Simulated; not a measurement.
# TiCo2: tests of the settings, part 2 of 4

The task, for TiCo2: test the mixing preconditioner.

DFT PBEsol, scalar-relativistic, plane waves, PAW.

**4. Mixing preconditioner set to kerker**

input.yaml

```yaml
crystal:
  lattice:
    - [0.0, 3.352, 3.352]
    - [3.352, 0.0, 3.352]
    - [3.352, 3.352, 0.0]
  atoms:
    - { symbol: Ti, position: [0.5, 0.5, 0.5], spin: -0.31 }
    - { symbol: Ti, position: [0.75, 0.75, 0.75], spin: -0.31 }
    - { symbol: Co, position: [0.125, 0.125, 0.125], spin: 0.82 }
    - { symbol: Co, position: [0.625, 0.125, 0.125], spin: 0.82 }
    - { symbol: Co, position: [0.125, 0.125, 0.625], spin: 0.82 }
    - { symbol: Co, position: [0.125, 0.625, 0.125], spin: 0.82 }
basis:
  ecutwfc: 420
kpoints:
  mp_grid: { grid: [10, 10, 10] }
hamiltonian:
  xc: pbesol
scf:
  occupations: { method: gaussian, width: 0.1 }
  mixing: { preconditioner: kerker }
  max_iter: 120
  lower_state_search: "off"
  initial_density: { chi_scale: 0, normalization: atom }
output:
  forces: true
  stress: true
  eigenvalues: true
  populations: true
magnetization:
  spin_polarized: true
```

The run is started by

```bash
> dft run input.yaml --threads 1 --pin off --max-ram 2560MiB --backend cpu --events-out ev --progress --plain --runs-dir out
```

The program printed:

```text
Warning: RAYON_NUM_THREADS=1 ignored (pool sized by the plan → 1); use --threads N
Engine: dft, x86_64-unknown-linux-gnu
Pseudopotentials: kind: paw
Pseudopotential: Ti, paw, valence charge 12, recommended cutoff 420 eV (normal), Ti.paw
Pseudopotential: Co, paw, valence charge 17, recommended cutoff 420 eV (normal), Co.paw
Functional definition: PBEsol
  exchange = pbesol_x
  correlation = pbesol_c
Crystal: 6 atoms, lattice volume = 75.326 Å³
Basis set: ecut = 420 eV, 1459 PW (Γ), exchange–correlation on 64×64×64 points (8 copies of the dense FFT grid, shifted against one another)
Bands: 58, of which v1, the nominal top of the filled ones, is band 46 counted from 1 (45 counted from 0)
Symmetry: 48 space group operations
Space group: Fd-3m (ITA 227), of the structure as read, at distance tolerance 4.2e-5 Å
Magnetic group: BNS 227.128 (UNI 1630), of the structure as read, at distance tolerance 4.2e-5 Å
k-points: 47 of 1000
Non-local potential: Ti, projectors of the file, l = 0: 3, l = 1: 2, l = 2: 3, l = 3: 1
Non-local potential: Co, projectors of the file, l = 0: 3, l = 1: 2, l = 2: 3, l = 3: 1
PAW form: soft (Blöchl's): semilocal exchange-correlation on the pseudo side does not see the compensation charge
PAW frozen core: Ti, regenerated for the run's functional, and the local potential with it (the file was generated under x = pbe(κ = 0.804, μ = 0.2195149727645171), c = pbe(β = 0.06672455060314922))
PAW frozen core: Co, regenerated for the run's functional, and the local potential with it (the file was generated under x = pbe(κ = 0.804, μ = 0.2195149727645171), c = pbe(β = 0.06672455060314922))
PAW one-centre angular grid: Ti, 590 points (default); XC on 64 Gauss nodes
PAW one-centre angular grid: Co, 590 points (default); XC on 64 Gauss nodes
Initial density: superposition of atomic densities (neutral atoms: chi_scale 0, normalization atom)
Starting moments: Σ|m| = 3.9 μB on 6 of 6 sites
Initial wavefunctions: pseudopotential atomic-orbital guess
Functional: x = pbesol(κ = 0.804, μ = 0.12345679012345678), c = pbesol(β = 0.046)
spin=Collinear: Kerker preconditioning applied to the charge; magnetization (m = ρ↑ − ρ↓) channel mixes plain (no charge-response kernel on spin).
SCF iter   1: F=—  HF=-25325.859631 eV  |F-HF|=—  |Δ(HF+E_count)|=         —  Δρ=1.07e-1 (↑5.87e-2 ↓1.07e-1)  dr2=3.74e1  dr2_m=5.53e-1  M=1.583 μB ∫|m|=2.220 μB  β_m=0.30  ethr=3.10e-3  ⟨swp⟩=3.7  Hψ=15552  notcnv=0
SCF iter   2: F=—  HF=-25323.355685 eV  |F-HF|=—  |Δ(HF+E_count)|=    2.50e0  Δρ=9.23e-2 (↑7.82e-2 ↓9.23e-2)  dr2=1.19e1  dr2_m=7.31e-2  M=2.355 μB ∫|m|=3.314 μB  β_m=0.30  ethr=3.10e-3  ⟨swp⟩=3.0  Hψ=10233  notcnv=0  defer=399
SCF iter   3: F=—  HF=-25322.402947 eV  |F-HF|=—  |Δ(HF+E_count)|=   9.53e-1  Δρ=4.31e-2 (↑2.45e-2 ↓4.31e-2)  dr2=7.35e0  dr2_m=1.34e-1  M=1.687 μB ∫|m|=2.604 μB  β_m=0.30  ethr=3.10e-3  ⟨swp⟩=2.8  Hψ=8321  notcnv=0  defer=394
SCF iter   4: F=—  HF=-25322.125614 eV  |F-HF|=—  |Δ(HF+E_count)|=   2.77e-1  Δρ=6.77e-2 (↑4.42e-2 ↓6.77e-2)  dr2=1.11e1  dr2_m=1.60e-1  M=2.379 μB ∫|m|=3.564 μB  β_m=1.00  ethr=3.10e-3  ⟨swp⟩=2.8  Hψ=9438  notcnv=0  defer=323
SCF iter   5: F=—  HF=-25322.399752 eV  |F-HF|=—  |Δ(HF+E_count)|=   2.74e-1  Δρ=7.05e-2 (↑3.23e-2 ↓7.05e-2)  dr2=1.15e1  dr2_m=3.68e-1  M=1.609 μB ∫|m|=2.678 μB  β_m=0.30  ethr=3.10e-3  ⟨swp⟩=3.4  Hψ=10891  notcnv=0  defer=341
SCF iter   6: F=—  HF=-25321.671982 eV  |F-HF|=—  |Δ(HF+E_count)|=   7.28e-1  Δρ=9.22e-3 (↑9.22e-3 ↓7.96e-3)  dr2=3.06e-1  dr2_m=2.09e-3  M=2.009 μB ∫|m|=3.278 μB  β_m=0.30  ethr=3.10e-3  ⟨swp⟩=2.4  Hψ=7932  notcnv=0  defer=352
SCF iter   7: F=—  HF=-25321.667169 eV  |F-HF|=—  |Δ(HF+E_count)|=   4.81e-3  Δρ=4.04e-3 (↑2.10e-3 ↓4.04e-3)  dr2=3.01e-3  dr2_m=5.53e-3  M=1.939 μB ∫|m|=3.214 μB  β_m=0.30  ethr=3.32e-4  ⟨swp⟩=2.0  Hψ=5763  notcnv=0  defer=335
SCF iter   8: F=—  HF=-25321.672407 eV  |F-HF|=—  |Δ(HF+E_count)|=   5.24e-3  Δρ=2.80e-3 (↑2.80e-3 ↓2.60e-3)  dr2=2.91e-2  dr2_m=7.22e-4  M=1.969 μB ∫|m|=3.272 μB  β_m=0.30  ethr=3.27e-6  ⟨swp⟩=2.0  Hψ=8983  notcnv=0  defer=335
SCF iter   9: F=—  HF=-25321.673267 eV  |F-HF|=—  |Δ(HF+E_count)|=   8.60e-4  Δρ=1.35e-3 (↑9.07e-4 ↓1.35e-3)  dr2=1.04e-3  dr2_m=7.28e-4  M=1.949 μB ∫|m|=3.262 μB  β_m=0.30  ethr=3.27e-6  ⟨swp⟩=2.0  Hψ=7225  notcnv=0  defer=335
SCF iter  10: F=—  HF=-25321.674504 eV  |F-HF|=—  |Δ(HF+E_count)|=   1.24e-3  Δρ=6.13e-4 (↑5.62e-4 ↓6.13e-4)  dr2=2.29e-5  dr2_m=2.28e-4  M=1.957 μB ∫|m|=3.287 μB  β_m=0.30  ethr=1.13e-6  ⟨swp⟩=1.3  Hψ=5331  notcnv=0  defer=335
Mixer restart at iter 10: flushing history
spin-set hold released at iteration 10 (site moments contracting): the magnetisation degrees of freedom join the quasi-Newton model from the next iteration; the mixer history was flushed
SCF iter  11: F=—  HF=-25321.675223 eV  |F-HF|=—  |Δ(HF+E_count)|=   7.18e-4  Δρ=6.24e-4 (↑6.24e-4 ↓5.98e-4)  dr2=7.76e-6  dr2_m=2.53e-4  M=1.962 μB ∫|m|=3.306 μB  β_m=0.65  ethr=2.49e-8  ⟨swp⟩=2.0  Hψ=9780  notcnv=0  defer=335
SCF iter  12: F=—  HF=-25321.676186 eV  |F-HF|=—  |Δ(HF+E_count)|=   9.63e-4  Δρ=1.87e-3 (↑6.68e-4 ↓1.87e-3)  dr2=1.18e-3  dr2_m=1.10e-3  M=1.983 μB ∫|m|=3.363 μB  β_m=0.82  ethr=8.43e-9  ⟨swp⟩=2.6  Hψ=10146  notcnv=0  defer=335  recentre
SCF iter  13: F=—  HF=-25321.676330 eV  |F-HF|=—  |Δ(HF+E_count)|=   1.44e-4  Δρ=2.10e-3 (↑7.29e-4 ↓2.10e-3)  dr2=1.56e-3  dr2_m=1.36e-3  M=1.988 μB ∫|m|=3.378 μB  β_m=0.05  ethr=8.43e-9  ⟨swp⟩=2.0  Hψ=9496  notcnv=0  defer=335
SCF iter  14: F=—  HF=-25321.676178 eV  |F-HF|=—  |Δ(HF+E_count)|=   1.53e-4  Δρ=9.39e-4 (↑7.62e-4 ↓9.39e-4)  dr2=2.55e-5  dr2_m=4.95e-4  M=1.992 μB ∫|m|=3.383 μB  β_m=0.06  ethr=8.43e-9  ⟨swp⟩=2.5  Hψ=9847  notcnv=0  defer=335
SCF iter  15: F=—  HF=-25321.676394 eV  |F-HF|=—  |Δ(HF+E_count)|=   2.17e-4  Δρ=6.32e-4 (↑6.32e-4 ↓4.15e-4)  dr2=4.83e-5  dr2_m=1.85e-4  M=2.019 μB ∫|m|=3.441 μB  β_m=0.09  ethr=8.43e-9  ⟨swp⟩=2.5  Hψ=10484  notcnv=0  defer=333
SCF iter  16: F=—  HF=-25321.677179 eV  |F-HF|=—  |Δ(HF+E_count)|=   7.85e-4  Δρ=4.18e-4 (↑4.18e-4 ↓2.79e-4)  dr2=5.80e-5  dr2_m=6.08e-5  M=2.080 μB ∫|m|=3.584 μB  β_m=0.39  ethr=8.43e-9  ⟨swp⟩=3.0  Hψ=11525  notcnv=0  defer=333
SCF iter  17: F=—  HF=-25321.677601 eV  |F-HF|=—  |Δ(HF+E_count)|=   4.21e-4  Δρ=6.44e-4 (↑5.38e-4 ↓6.44e-4)  dr2=2.73e-5  dr2_m=2.25e-4  M=2.223 μB ∫|m|=3.930 μB  β_m=0.67  ethr=8.43e-9  ⟨swp⟩=3.6  Hψ=12580  notcnv=0  defer=333
SCF iter  18: F=—  HF=-25321.677786 eV  |F-HF|=—  |Δ(HF+E_count)|=   1.85e-4  Δρ=3.40e-4 (↑1.21e-4 ↓3.40e-4)  dr2=9.13e-5  dr2_m=1.90e-5  M=2.181 μB ∫|m|=3.831 μB  β_m=0.83  ethr=8.43e-9  ⟨swp⟩=3.0  Hψ=11308  notcnv=0  defer=335
SCF iter  19: F=—  HF=-25321.677792 eV  |F-HF|=—  |Δ(HF+E_count)|=   6.55e-6  Δρ=1.37e-4 (↑6.84e-5 ↓1.37e-4)  dr2=5.27e-6  dr2_m=6.98e-6  M=2.164 μB ∫|m|=3.790 μB  β_m=0.88  ethr=8.43e-9  ⟨swp⟩=2.5  Hψ=10204  notcnv=0  defer=335
SCF iter  20: F=—  HF=-25321.677796 eV  |F-HF|=—  |Δ(HF+E_count)|=   3.58e-6  Δρ=3.67e-5 (↑1.78e-5 ↓3.67e-5)  dr2=8.49e-7  dr2_m=4.34e-7  M=2.171 μB ∫|m|=3.806 μB  β_m=0.94  ethr=5.73e-9  ⟨swp⟩=2.0  Hψ=7261  notcnv=0  defer=335
SCF iter  21: F=—  HF=-25321.677796 eV  |F-HF|=—  |Δ(HF+E_count)|=   1.71e-7  Δρ=2.67e-5 (↑1.45e-5 ↓2.67e-5)  dr2=1.30e-6  dr2_m=3.76e-8  M=2.173 μB ∫|m|=3.809 μB  β_m=0.95  ethr=9.23e-10  ⟨swp⟩=2.0  Hψ=7118  notcnv=0  defer=335
SCF iter  22: F=-25321.677796 eV  HF=-25321.677796 eV  |F-HF|=1.65e-8  |Δ(HF+E_count)|=   5.10e-8  Δρ=4.03e-6 (↑1.07e-6 ↓4.03e-6)  dr2=1.72e-8  dr2_m=2.04e-9  M=2.173 μB ∫|m|=3.809 μB  ethr=1.09e-10  ⟨swp⟩=8.3  Hψ=19152  notcnv=0
SCF 1 converged in 22 iterations: F = -25321.677796 eV  dr2 = 1.72e-8
SCF converged after 22 iterations
Magnetization: 2.1726 μB (47.0863 up, 44.9137 down)
Absolute magnetization: 3.8087 μB (∫|ρ↑−ρ↓|, with the PAW one-centre terms)
Spin contamination: 0.2583 ħ² per cell (⟨S²⟩ above its minimum at these occupations)
Per-site moments (μB) at R_I (Å): [(-0.2843325087814074, 1.1464742744061027), (-0.2843325087814074, 1.1464742744061027), (0.7435540568322113, 0.9777165463466391), (0.7435540568322108, 0.9777165463466391), (0.7435540568322111, 0.9777165463466391), (0.7435540568322111, 0.9777165463466391)]
Free energy (F): -25321.677796 eV
Harris-Foulkes:  -25321.677796 eV  (|F-HF|=1.65e-8)
Internal energy: -25321.635070 eV  (E = F + TS)
E sigma→0 (E₀):  -25321.656433 eV
Entropy (-TS):   -0.042726 eV (-7.121 meV/atom)
Fermi energy:    16.864259 eV
--- Per-component energies (eV) ---
  E_band       = -1330.589775
  E_kinetic    = 2366.411544
  E_local      = -14360.392787  (includes V_loc(G=0)·N_el)
  E_nonlocal   = 1828.492202
  E_hartree    = 6090.622113
  E_xc         = -827.787695
  E_vxc        = -1065.556689  (∫ρ·V_xc dr)
  E_paw        = -7969.125271  (= ΣΔE_a)
  E_vpaw       = -2280.804809  (= ΣTr[D̂ρ^β])
  E_aug_tail   = 0.000459  (compensation charges beyond the density's cutoff)
  E_ewald      = -12450.888079
  E_core_change = 1.032446  (= ΣΔE_core)
  E_smearing   = -0.042726  (= −TS)
  E_closure    = -0.000000  (closes the sum)
  Σ components = -25321.677796   (vs F -25321.677796, Δ=0.00e0)
--- Forces (eV/Å), atoms counted from 1 ---
  atom   1  Ti    -0.00000000     0.00000000     0.00000000
  atom   2  Ti     0.00000000     0.00000000     0.00000000
  atom   3  Co     0.00000000    -0.00000000     0.00000000
  atom   4  Co     0.00000000    -0.00000000     0.00000000
  atom   5  Co     0.00000000     0.00000000    -0.00000000
  atom   6  Co     0.00000000    -0.00000000    -0.00000000
  max |Σ_I F_I| component: 1.30e-17 eV/Å
--- Stress (GPa, compression-positive) ---
      -11.668261      -0.000000       0.000000
        0.000000     -11.668261      -0.000000
       -0.000000       0.000000     -11.668261
  P = ⅓ Tr σ = -11.6683 GPa (-116.683 kbar)
--- Band table (eV; the first three rows and the last of 94) ---
  k-point 0 ↑: bands = ["-78.3269", "-78.2589", "-78.2589", "-78.2589", "-42.0636", "-41.7968", "-41.7968", "-41.7968", "-41.7000", "-41.7000", "-41.5581", "-41.5581", "-41.5581", "-41.5459", "-41.5459", "-41.5459", "-39.9053", "-39.8218", "-16.3040", "-16.3040", "-16.3040", "-16.1181", "-16.1181", "-16.1181", "8.7391", "11.9417", "12.7265", "12.7265", "12.7265", "13.5150", "13.5150", "13.5150", "13.8014", "13.8014", "15.6877", "15.6877", "15.7269", "15.7269", "15.7269", "15.8189", "15.8189", "15.8583", "15.8583", "15.8583", "16.2135", "16.2135", "16.2135", "17.2136", "17.2136", "17.2136", "17.7852", "17.7852", "17.7852", "18.0505", "19.4434", "19.4434", "22.3897", "22.3897"]
  k-point 1 ↑: bands = ["-78.3257", "-78.2601", "-78.2589", "-78.2589", "-42.0565", "-41.7959", "-41.7937", "-41.7937", "-41.6984", "-41.6984", "-41.5666", "-41.5598", "-41.5598", "-41.5489", "-41.5489", "-41.5459", "-39.9035", "-39.8234", "-16.3060", "-16.3060", "-16.3033", "-16.1194", "-16.1161", "-16.1161", "8.8511", "11.9873", "12.7406", "12.7521", "12.7521", "13.4601", "13.5462", "13.5462", "13.8236", "13.8236", "15.4658", "15.4658", "15.5728", "15.6298", "15.6298", "15.8086", "15.8086", "15.8537", "15.9992", "15.9992", "16.1732", "16.3153", "16.3153", "17.2135", "17.2283", "17.2718", "17.2718", "17.7599", "17.7599", "18.5706", "19.4180", "19.4180", "21.7950", "22.3161"]
  k-point 2 ↑: bands = ["-78.3222", "-78.2636", "-78.2589", "-78.2589", "-42.0370", "-41.7928", "-41.7856", "-41.7856", "-41.6931", "-41.6931", "-41.5905", "-41.5697", "-41.5697", "-41.5526", "-41.5526", "-41.5459", "-39.8985", "-39.8277", "-16.3109", "-16.3109", "-16.3021", "-16.1221", "-16.1111", "-16.1111", "9.1784", "12.0979", "12.7828", "12.8232", "12.8232", "13.3098", "13.6354", "13.6354", "13.8928", "13.8928", "15.1891", "15.2310", "15.2310", "15.2923", "15.2923", "15.8222", "15.8222", "15.8416", "15.8554", "16.0729", "16.0729", "16.5982", "16.5982", "16.7912", "17.2135", "17.3306", "17.3306", "17.7465", "17.7465", "19.1361", "19.3654", "19.3654", "20.7985", "22.0537"]
  k-point 46 ↓: bands = ["-77.4100", "-77.4100", "-77.3753", "-77.3753", "-40.9964", "-40.9964", "-40.8660", "-40.8660", "-40.8123", "-40.8123", "-40.7984", "-40.7984", "-40.7380", "-40.7380", "-40.7091", "-40.7091", "-40.1094", "-40.1094", "-16.5997", "-16.5997", "-16.4663", "-16.4663", "-16.3322", "-16.3322", "11.9392", "11.9392", "12.9720", "12.9720", "14.0290", "14.0290", "14.1671", "14.1671", "14.4271", "14.4271", "14.7461", "14.7461", "15.1302", "15.1302", "15.3183", "15.3183", "15.6276", "15.6276", "16.2417", "16.2417", "16.9911", "16.9911", "17.3266", "17.3266", "17.7320", "17.7320", "18.1228", "18.1228", "18.9083", "18.9083", "18.9887", "18.9887", "19.1747", "19.1747"]
--- Löwdin populations: 6 sites ---
  site symbol       q [e]    m [muB]
     0     Ti     11.7696    -0.3500
     1     Ti     11.7696    -0.3500
     2     Co     16.8324     0.7437
     3     Co     16.8324     0.7437
     4     Co     16.8324     0.7437
     5     Co     16.8324     0.7437
  spilling = 0.012297 (of n_electrons = 92.000000)
```

Wall time 30 s (1 thread of Intel Xeon 6975P-C (Granite Rapids), shared host); peak memory 0.62 GiB.

Result: -4220.2761 eV/atom at zero smearing, pressure -11.67 GPa and no gap on the mesh. Site moments in spheres: Ti -0.28 (×2), Co +0.74 (×4) μB; cell moment 2.17 μB.

(Part 2 of 4 ends here.)
